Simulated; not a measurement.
# Nb4SiSb2 (I4/mcm): energies of magnetic orders, part 1 of 2

Which of a few magnetic orders of Nb4SiSb2 (I4/mcm) is lowest at one geometry?

Computed with an electronic-structure code (DFT r²SCAN, scalar-relativistic, plane waves, PAW, unless a step's input says otherwise).

**Experimental background.**

Single-crystal X-ray diffraction at 160 K gives a = 10.3638 ± 0.0002 Å and c = 4.9151 ± 0.0002 Å [1]. Silicon atoms form chains along c with a Si–Si distance of 2.4576 ± 0.0001 Å [1]. This is half of c by symmetry, so it is no independent test of a calculated structure. Each Si has eight Nb neighbours at 2.6252 ± 0.0006 Å, and the shortest Nb–Sb contact is 2.8238 ± 0.0007 Å [1]. Nb atoms in adjacent columns approach to 3.0449 ± 0.0013 Å, though slightly shorter Nb–Nb distances also occur in the structure [1].

Powder X-ray diffraction with Rietveld refinement, on a polycrystalline sample at room temperature, gives a = 10.3686 ± 0.0004 Å and c = 4.9193 ± 0.0002 Å [1]. Both exceed the 160 K values, by 0.0048 and 0.0042 Å, as thermal expansion would lead one to expect, although sample form and technique differ too.

Four-point resistivity on a sintered polycrystalline pellet shows a superconducting transition in zero field, with its midpoint at about 1.65 K [1].

Specific heat places the transition at about 1.6 K, from an entropy-conserving construction, and its jump is taken as confirming bulk superconductivity [1]. An α-model fit yields an electronic coefficient of 9.00 mJ mol⁻¹ K⁻² per formula unit [1]. This coefficient includes the electron–phonon enhancement, so it should lie above the value derived from a bare band density of states.

Magnetisation at 1 T is positive and independent of temperature from 10 to 300 K, which is interpreted as Pauli paramagnetism [1].

Sources

[1] "Discovery of superconductivity in Nb4SiSb2 with a V4SiSb2-type structure and implications of interstitial doping on its physical properties" (2022, doi:10.1039/d2tc01510b)

This is context; the session makes no direct comparison.

## 1. The structure to begin with

The structure is tetragonal, space group I4/mcm (No. 140). The conventional cell has a = 10.456 Å, b = 10.456 Å, c = 4.920 Å, α = 90.00°, β = 90.00°, γ = 90.00°. Nb (site symmetry m) has 2 Si at 2.62 Å and 4 Sb at 2.86 to 2.99 Å as nearest neighbours. Si (site symmetry 422) is surrounded by 2 Si at 2.46 Å and 8 Nb at 2.62 Å. Sb (site symmetry m2m) is surrounded by 8 Nb at 2.86 to 2.99 Å.

Coordinates:

```cif
data_structure
_symmetry_space_group_name_H-M 'P 1'
_symmetry_Int_Tables_number 1
_cell_length_a 7.7920
_cell_length_b 7.7920
_cell_length_c 7.7920
_cell_angle_alpha 95.721
_cell_angle_beta 95.721
_cell_angle_gamma 143.190
_cell_volume 268.96
loop_
_atom_site_label
_atom_site_type_symbol
_atom_site_fract_x
_atom_site_fract_y
_atom_site_fract_z
_atom_site_occupancy
Nb1 Nb 0.91559 0.79507 0.71067 1
Nb2 Nb 0.79507 0.08441 0.87948 1
Nb3 Nb 0.41559 0.70493 0.12052 1
Nb4 Nb 0.58441 0.29507 0.87948 1
Nb5 Nb 0.70493 0.58441 0.28933 1
Nb6 Nb 0.29507 0.41559 0.71067 1
Nb7 Nb 0.20493 0.91559 0.12052 1
Nb8 Nb 0.08441 0.20493 0.28933 1
Si1 Si 0.25000 0.25000 0.00000 1
Si2 Si 0.75000 0.75000 0.00000 1
Sb1 Sb 0.64239 0.85761 0.50000 1
Sb2 Sb 0.14239 0.64239 0.78477 1
Sb3 Sb 0.85761 0.35761 0.21523 1
Sb4 Sb 0.35761 0.14239 0.50000 1
```

An earlier run at r²SCAN left this cell at 19.212 Å³/atom and -0.15 GPa (8×8×8 mesh).

## 2. Antiferromagnetic, in the cell as typed

input.yaml reads:

```yaml
crystal:
  lattice:
    - [-5.2279328051, 5.2279328051, 2.4602038182]
    - [5.2279328051, -5.2279328051, 2.4602038182]
    - [5.2279328051, 5.2279328051, -2.4602038182]
  atoms:
    - { symbol: Nb, position: [0.9155917846, 0.795074552, 0.7106663366], spin: 1.0 }
    - { symbol: Nb, position: [0.795074552, 0.0844082154, 0.8794827674], spin: 1.0 }
    - { symbol: Nb, position: [0.4155917846, 0.704925448, 0.1205172326], spin: -1.0 }
    - { symbol: Nb, position: [0.5844082154, 0.295074552, 0.8794827674], spin: -1.0 }
    - { symbol: Nb, position: [0.704925448, 0.5844082154, 0.2893336634], spin: -1.0 }
    - { symbol: Nb, position: [0.295074552, 0.4155917846, 0.7106663366], spin: -1.0 }
    - { symbol: Nb, position: [0.204925448, 0.9155917846, 0.1205172326], spin: 1.0 }
    - { symbol: Nb, position: [0.0844082154, 0.204925448, 0.2893336634], spin: 1.0 }
    - { symbol: Si, position: [0.25, 0.25, 0.0] }
    - { symbol: Si, position: [0.75, 0.75, 0.0] }
    - { symbol: Sb, position: [0.6423863054, 0.8576136946, 0.5] }
    - { symbol: Sb, position: [0.1423863054, 0.6423863054, 0.7847726108] }
    - { symbol: Sb, position: [0.8576136946, 0.3576136946, 0.2152273892] }
    - { symbol: Sb, position: [0.3576136946, 0.1423863054, 0.5] }
basis:
  ecutwfc: 500
  ecutrho_ratio: 4
kpoints:
  mp_grid: { grid: [8, 8, 8] }
hamiltonian:
  xc: r2scan
scf:
  occupations: { method: gaussian, width: 0.05 }
  lower_state_search: "off"
output:
  forces: true
  stress: true
  eigenvalues: true
  populations: true
magnetization:
  spin_polarized: true
```

Command:

```bash
$ dft run input.yaml --threads 8 --pin off --max-ram 22528MiB --backend cpu --events-out ev --progress --plain --runs-dir out
```

The log of the run, shortened:

```text
Warning: RAYON_NUM_THREADS=8 ignored (pool sized by the plan → 8); use --threads N
[...]
Pseudopotentials: kind: paw
Pseudopotential: Nb, paw, valence charge 13, recommended cutoff 500 eV (meta_gga), Nb.paw
Pseudopotential: Si, paw, valence charge 4, recommended cutoff 500 eV (meta_gga), Si.paw
Pseudopotential: Sb, paw, valence charge 15, recommended cutoff 500 eV (meta_gga), Sb.paw
Functional definition: r2SCAN
[...]
Crystal: 14 atoms, lattice volume = 268.962 Å³
Basis set: ecut = 500 eV, 6785 PW (Γ), exchange–correlation on 240×240×240 points (64 copies of the dense FFT grid, shifted against one another)
Bands: 108, of which v1, the nominal top of the filled ones, is band 86 counted from 1 (85 counted from 0)
Symmetry: 8 space group operations
Space group: I4/m (ITA 87), of the structure as read, at distance tolerance 6.5e-5 Å
Magnetic group: BNS 140.547 (UNI 1207), of the structure as read, at distance tolerance 6.5e-5 Å
k-points: 78 of 512
[...]
Starting moments: Σ|m| = 8 μB on 8 of 14 sites
Starting magnetic order: altermagnet, g-wave, planar spin-momentum locking; spin-degenerate planes through Γ normal to [0 1 1], [1 -1 0], [1 0 1], [1 1 2] of the run's lattice
[...]
SCF iter   1: F=-63774.272940 eV  HF=-63796.054225 eV  |F-HF|=2.18e1  |Δ(HF+E_count)|=         —  Δρ=4.41e-2 (↑4.41e-2 ↓4.41e-2)  dr2=2.89e1  dr2_τ=3.06e-1  dr2_m=1.75e0  M=0.000 μB ∫|m|=3.043 μB  β_m=0.30  ethr=3.10e-3  ⟨swp⟩=5.5  Hψ=62362  notcnv=0  defer=416
[...]
WARN: the starting moments were not kept: the SCF closed with an absolute magnetisation of 8.8e-5 μB, where they sum to 8 μB in size (8 sites). That is at most 0.1 of that sum. Measured as dr2_m measures the in/out step, that magnetisation stands 1.9e-10 eV from none, at or under the [...]
SCF converged after 21 iterations
Magnetization: -0.0000 μB (86.0000 up, 86.0000 down)
Absolute magnetization: 0.0001 μB (∫|ρ↑−ρ↓|, with the PAW one-centre terms)
Spin contamination: 0.0000 ħ² per cell (⟨S²⟩ above its minimum at these occupations)
[...]
Free energy (F): -63791.063394 eV
[...]
E sigma→0 (E₀):  -63791.057134 eV
Entropy (-TS):   -0.012518 eV (-0.894 meV/atom)
Fermi energy:    15.795934 eV
[...]
--- Forces (eV/Å), atoms counted from 1 ---
  atom   1  Nb     0.00038966    -0.00275181    -0.00000000
  atom   2  Nb     0.00275181     0.00038966     0.00000000
  atom   3  Nb    -0.00038981    -0.00275166     0.00000000
  atom   4  Nb     0.00038981     0.00275166    -0.00000000
  atom   5  Nb     0.00275166    -0.00038981    -0.00000000
  atom   6  Nb    -0.00275166     0.00038981     0.00000000
  atom   7  Nb    -0.00275181    -0.00038966    -0.00000000
  atom   8  Nb    -0.00038966     0.00275181     0.00000000
[...]
--- Stress (GPa, compression-positive) ---
       -0.150265       0.000000       0.000000
       -0.000000      -0.150265      -0.000000
        0.000000      -0.000000      -0.138777
  P = ⅓ Tr σ = -0.1464 GPa (-1.464 kbar)
--- Band table (eV; the first three rows and the last of 156) ---
[...]
--- Löwdin populations: 14 sites ---
  site symbol       q [e]    m [muB]
     0     Nb     12.9490     0.0000
     1     Nb     12.9490     0.0000
     2     Nb     12.9490    -0.0000
     3     Nb     12.9490    -0.0000
     4     Nb     12.9490    -0.0000
     5     Nb     12.9490    -0.0000
     6     Nb     12.9490     0.0000
     7     Nb     12.9490     0.0000
     8     Si      3.8985    -0.0000
     9     Si      3.8985    -0.0000
    10     Sb     14.9384     0.0000
    11     Sb     14.9384     0.0000
    12     Sb     14.9384     0.0000
    13     Sb     14.9384     0.0000
  spilling = 0.004987 (of n_electrons = 172.000000)
```

Run time: 6 min. Hardware: 8 threads of Arm Neoverse N1, shared host; peak memory 5.3 GiB.

Result: volume 19.212 Å³/atom, pressure -0.15 GPa, a metal on this mesh, no moment left.

In this order, neighbours among magnetic atoms: 2 of 7 parallel, 3 of 3 parallel (shell by shell, nearest first).

## 3. Antiferromagnetic, in the cell as typed

Changes to input.yaml since step 2:

```diff
@@ -7,9 +7,9 @@
     - { symbol: Nb, position: [0.9155917846, 0.795074552, 0.7106663366], spin: 1.0 }
-    - { symbol: Nb, position: [0.795074552, 0.0844082154, 0.8794827674], spin: 1.0 }
+    - { symbol: Nb, position: [0.795074552, 0.0844082154, 0.8794827674], spin: -1.0 }
     - { symbol: Nb, position: [0.4155917846, 0.704925448, 0.1205172326], spin: -1.0 }
-    - { symbol: Nb, position: [0.5844082154, 0.295074552, 0.8794827674], spin: -1.0 }
+    - { symbol: Nb, position: [0.5844082154, 0.295074552, 0.8794827674], spin: 1.0 }
     - { symbol: Nb, position: [0.704925448, 0.5844082154, 0.2893336634], spin: -1.0 }
-    - { symbol: Nb, position: [0.295074552, 0.4155917846, 0.7106663366], spin: -1.0 }
+    - { symbol: Nb, position: [0.295074552, 0.4155917846, 0.7106663366], spin: 1.0 }
     - { symbol: Nb, position: [0.204925448, 0.9155917846, 0.1205172326], spin: 1.0 }
-    - { symbol: Nb, position: [0.0844082154, 0.204925448, 0.2893336634], spin: 1.0 }
+    - { symbol: Nb, position: [0.0844082154, 0.204925448, 0.2893336634], spin: -1.0 }
     - { symbol: Si, position: [0.25, 0.25, 0.0] }
```

Command:

```bash
$ dft run input.yaml --threads 8 --pin off --max-ram 22528MiB --backend cpu --events-out ev --progress --plain --runs-dir out
```

The log of the run, shortened:

```text
Warning: RAYON_NUM_THREADS=8 ignored (pool sized by the plan → 8); use --threads N
[...]
Pseudopotentials: kind: paw
Pseudopotential: Nb, paw, valence charge 13, recommended cutoff 500 eV (meta_gga), Nb.paw
Pseudopotential: Si, paw, valence charge 4, recommended cutoff 500 eV (meta_gga), Si.paw
Pseudopotential: Sb, paw, valence charge 15, recommended cutoff 500 eV (meta_gga), Sb.paw
Functional definition: r2SCAN
[...]
Crystal: 14 atoms, lattice volume = 268.962 Å³
Basis set: ecut = 500 eV, 6785 PW (Γ), exchange–correlation on 240×240×240 points (64 copies of the dense FFT grid, shifted against one another)
Bands: 108, of which v1, the nominal top of the filled ones, is band 86 counted from 1 (85 counted from 0)
Symmetry: 4 space group operations
Space group: Ima2 (ITA 46), of the structure as read, at distance tolerance 6.5e-5 Å
Magnetic group: BNS 72.541 (UNI 639), of the structure as read, at distance tolerance 6.5e-5 Å
k-points: 95 of 512 (time reversal used)
[...]
Starting moments: Σ|m| = 8 μB on 8 of 14 sites
[...]
WARN: the starting moments were not kept: the SCF closed with an absolute magnetisation of 5.7e-5 μB, where they sum to 8 μB in size (8 sites). That is at most 0.1 of that sum. Measured as dr2_m measures the in/out step, that magnetisation stands 8.8e-11 eV from none, at or under the [...]
  atom   4  Nb     0.00039130     0.00275159     0.00000000
  atom   5  Nb     0.00275155    -0.00039132    -0.00000000
  atom   6  Nb    -0.00275150     0.00039119     0.00000000
  atom   7  Nb    -0.00275150    -0.00039119    -0.00000000
  atom   8  Nb    -0.00039129     0.00275154     0.00000000
[...]
--- Stress (GPa, compression-positive) ---
       -0.150272      -0.000000       0.000000
       -0.000000      -0.150273      -0.000000
        0.000000      -0.000000      -0.138795
  P = ⅓ Tr σ = -0.1464 GPa (-1.464 kbar)
--- Band table (eV; the first three rows and the last of 190) ---
[...]
--- Löwdin populations: 14 sites ---
  site symbol       q [e]    m [muB]
     0     Nb     12.9490     0.0000
     1     Nb     12.9490     0.0000
     2     Nb     12.9490    -0.0000
     3     Nb     12.9490     0.0000
     4     Nb     12.9490     0.0000
     5     Nb     12.9490    -0.0000
     6     Nb     12.9490    -0.0000
     7     Nb     12.9490    -0.0000
     8     Si      3.8985    -0.0000
     9     Si      3.8985    -0.0000
    10     Sb     14.9384     0.0000
    11     Sb     14.9384    -0.0000
    12     Sb     14.9384     0.0000
    13     Sb     14.9384    -0.0000
  spilling = 0.004987 (of n_electrons = 172.000000)
```

Wall time 13 min (8 threads of Arm Neoverse N1, shared host); peak memory 5.7 GiB.

Read off: volume 19.212 Å³/atom, pressure -0.15 GPa, metallic, no moment left.

In this order, neighbours among magnetic atoms: 4 of 7 parallel, 0 of 3 parallel (shell by shell, nearest first).

## 4. Antiferromagnetic, in the cell as typed

Changes to input.yaml since step 3:

```diff
@@ -10,4 +10,4 @@
     - { symbol: Nb, position: [0.5844082154, 0.295074552, 0.8794827674], spin: 1.0 }
-    - { symbol: Nb, position: [0.704925448, 0.5844082154, 0.2893336634], spin: -1.0 }
-    - { symbol: Nb, position: [0.295074552, 0.4155917846, 0.7106663366], spin: 1.0 }
+    - { symbol: Nb, position: [0.704925448, 0.5844082154, 0.2893336634], spin: 1.0 }
+    - { symbol: Nb, position: [0.295074552, 0.4155917846, 0.7106663366], spin: -1.0 }
     - { symbol: Nb, position: [0.204925448, 0.9155917846, 0.1205172326], spin: 1.0 }
```

Command:

```bash
$ dft run input.yaml --threads 8 --pin off --max-ram 22528MiB --backend cpu --events-out ev --progress --plain --runs-dir out
```

The log of the run, shortened:

```text
Warning: RAYON_NUM_THREADS=8 ignored (pool sized by the plan → 8); use --threads N
[...]
Pseudopotentials: kind: paw
Pseudopotential: Nb, paw, valence charge 13, recommended cutoff 500 eV (meta_gga), Nb.paw
Pseudopotential: Si, paw, valence charge 4, recommended cutoff 500 eV (meta_gga), Si.paw
Pseudopotential: Sb, paw, valence charge 15, recommended cutoff 500 eV (meta_gga), Sb.paw
Functional definition: r2SCAN
[...]
Crystal: 14 atoms, lattice volume = 268.962 Å³
Basis set: ecut = 500 eV, 6785 PW (Γ), exchange–correlation on 240×240×240 points (64 copies of the dense FFT grid, shifted against one another)
Bands: 108, of which v1, the nominal top of the filled ones, is band 86 counted from 1 (85 counted from 0)
Symmetry: 4 space group operations
Space group: Fmm2 (ITA 42), of the structure as read, at distance tolerance 6.5e-5 Å
Magnetic group: BNS 69.523 (UNI 621), of the structure as read, at distance tolerance 6.5e-5 Å
k-points: 95 of 512 (time reversal used)
[...]
Starting moments: Σ|m| = 8 μB on 8 of 14 sites
[...]
WARN: the starting moments were not kept: the SCF closed with an absolute magnetisation of 5.5e-5 μB, where they sum to 8 μB in size (8 sites). That is at most 0.1 of that sum. Measured as dr2_m measures the in/out step, that magnetisation stands 5.9e-11 eV from none, at or under the [...]
  atom   4  Nb     0.00039120     0.00275136    -0.00000000
  atom   5  Nb     0.00275069    -0.00039137    -0.00000000
  atom   6  Nb    -0.00275067     0.00039142     0.00000000
  atom   7  Nb    -0.00275136    -0.00039120    -0.00000000
  atom   8  Nb    -0.00039142     0.00275067     0.00000000
[...]
--- Stress (GPa, compression-positive) ---
       -0.150280       0.000001       0.000000
        0.000001      -0.150280       0.000000
        0.000000      -0.000000      -0.138803
  P = ⅓ Tr σ = -0.1465 GPa (-1.465 kbar)
--- Band table (eV; the first three rows and the last of 190) ---
[...]
--- Löwdin populations: 14 sites ---
  site symbol       q [e]    m [muB]
     0     Nb     12.9490    -0.0000
     1     Nb     12.9490    -0.0000
     2     Nb     12.9490    -0.0000
     3     Nb     12.9490     0.0000
     4     Nb     12.9490    -0.0000
     5     Nb     12.9490     0.0000
     6     Nb     12.9490     0.0000
     7     Nb     12.9490     0.0000
     8     Si      3.8985    -0.0000
     9     Si      3.8985    -0.0000
    10     Sb     14.9384     0.0000
    11     Sb     14.9384     0.0000
    12     Sb     14.9384     0.0000
    13     Sb     14.9384    -0.0000
  spilling = 0.004987 (of n_electrons = 172.000000)
```

It took 12 min on 8 threads of Arm Neoverse N1, shared host; peak memory 5.6 GiB.

Read off: volume 19.212 Å³/atom, pressure -0.15 GPa, metallic, no moment left.

In this order, neighbours among magnetic atoms: 4.5 of 7 parallel, 0 of 3 parallel (shell by shell, nearest first).

## 5. Antiferromagnetic, in the cell as typed

Changes to input.yaml since step 4:

```diff
@@ -8,3 +8,3 @@
     - { symbol: Nb, position: [0.795074552, 0.0844082154, 0.8794827674], spin: -1.0 }
-    - { symbol: Nb, position: [0.4155917846, 0.704925448, 0.1205172326], spin: -1.0 }
+    - { symbol: Nb, position: [0.4155917846, 0.704925448, 0.1205172326], spin: 1.0 }
     - { symbol: Nb, position: [0.5844082154, 0.295074552, 0.8794827674], spin: 1.0 }
@@ -12,3 +12,3 @@
     - { symbol: Nb, position: [0.295074552, 0.4155917846, 0.7106663366], spin: -1.0 }
-    - { symbol: Nb, position: [0.204925448, 0.9155917846, 0.1205172326], spin: 1.0 }
+    - { symbol: Nb, position: [0.204925448, 0.9155917846, 0.1205172326], spin: -1.0 }
     - { symbol: Nb, position: [0.0844082154, 0.204925448, 0.2893336634], spin: -1.0 }
```

Command:

```bash
$ dft run input.yaml --threads 8 --pin off --max-ram 22528MiB --backend cpu --events-out ev --progress --plain --runs-dir out
```

The log of the run, shortened:

```text
Warning: RAYON_NUM_THREADS=8 ignored (pool sized by the plan → 8); use --threads N
[...]
Pseudopotentials: kind: paw
Pseudopotential: Nb, paw, valence charge 13, recommended cutoff 500 eV (meta_gga), Nb.paw
Pseudopotential: Si, paw, valence charge 4, recommended cutoff 500 eV (meta_gga), Si.paw
Pseudopotential: Sb, paw, valence charge 15, recommended cutoff 500 eV (meta_gga), Sb.paw
Functional definition: r2SCAN
[...]
Crystal: 14 atoms, lattice volume = 268.962 Å³
Basis set: ecut = 500 eV, 6785 PW (Γ), exchange–correlation on 240×240×240 points (64 copies of the dense FFT grid, shifted against one another)
Bands: 108, of which v1, the nominal top of the filled ones, is band 86 counted from 1 (85 counted from 0)
Symmetry: 2 space group operations
Space group: Cm (ITA 8), of the structure as read, at distance tolerance 6.5e-5 Å
Magnetic group: BNS 42.221 (UNI 319), of the structure as read, at distance tolerance 6.5e-5 Å
k-points: 150 of 512 (time reversal used)
[...]
Starting moments: Σ|m| = 8 μB on 8 of 14 sites
[...]
WARN: the starting moments were not kept: the SCF closed with an absolute magnetisation of 9.7e-5 μB, where they sum to 8 μB in size (8 sites). That is at most 0.1 of that sum. Measured as dr2_m measures the in/out step, that magnetisation stands 2.4e-10 eV from none, at or under the [...]
  atom   4  Nb     0.00039243     0.00274958    -0.00000000
  atom   5  Nb     0.00275046    -0.00039249    -0.00000000
  atom   6  Nb    -0.00275054     0.00039232     0.00000000
  atom   7  Nb    -0.00274970    -0.00039272    -0.00000000
  atom   8  Nb    -0.00039246     0.00275051     0.00000000
[...]
--- Stress (GPa, compression-positive) ---
       -0.150273       0.000001       0.000000
        0.000001      -0.150273      -0.000000
        0.000000      -0.000000      -0.138788
  P = ⅓ Tr σ = -0.1464 GPa (-1.464 kbar)
--- Band table (eV; the first three rows and the last of 300) ---
[...]
--- Löwdin populations: 14 sites ---
  site symbol       q [e]    m [muB]
     0     Nb     12.9490    -0.0000
     1     Nb     12.9490     0.0000
     2     Nb     12.9490    -0.0000
     3     Nb     12.9490    -0.0000
     4     Nb     12.9490    -0.0000
     5     Nb     12.9490     0.0000
     6     Nb     12.9490     0.0000
     7     Nb     12.9490     0.0000
     8     Si      3.8985    -0.0000
     9     Si      3.8985    -0.0000
    10     Sb     14.9384    -0.0000
    11     Sb     14.9384     0.0000
    12     Sb     14.9384     0.0000
    13     Sb     14.9384     0.0000
  spilling = 0.004987 (of n_electrons = 172.000000)
```

Run time: 22 min. Hardware: 8 threads of Arm Neoverse N1, shared host; peak memory 7.7 GiB.

In short: volume 19.212 Å³/atom, pressure -0.15 GPa, metallic, no moment left.

In this order, neighbours among magnetic atoms: 2.5 of 7 parallel, 1.5 of 3 parallel (shell by shell, nearest first).

(Continued in part 2 of 2.)
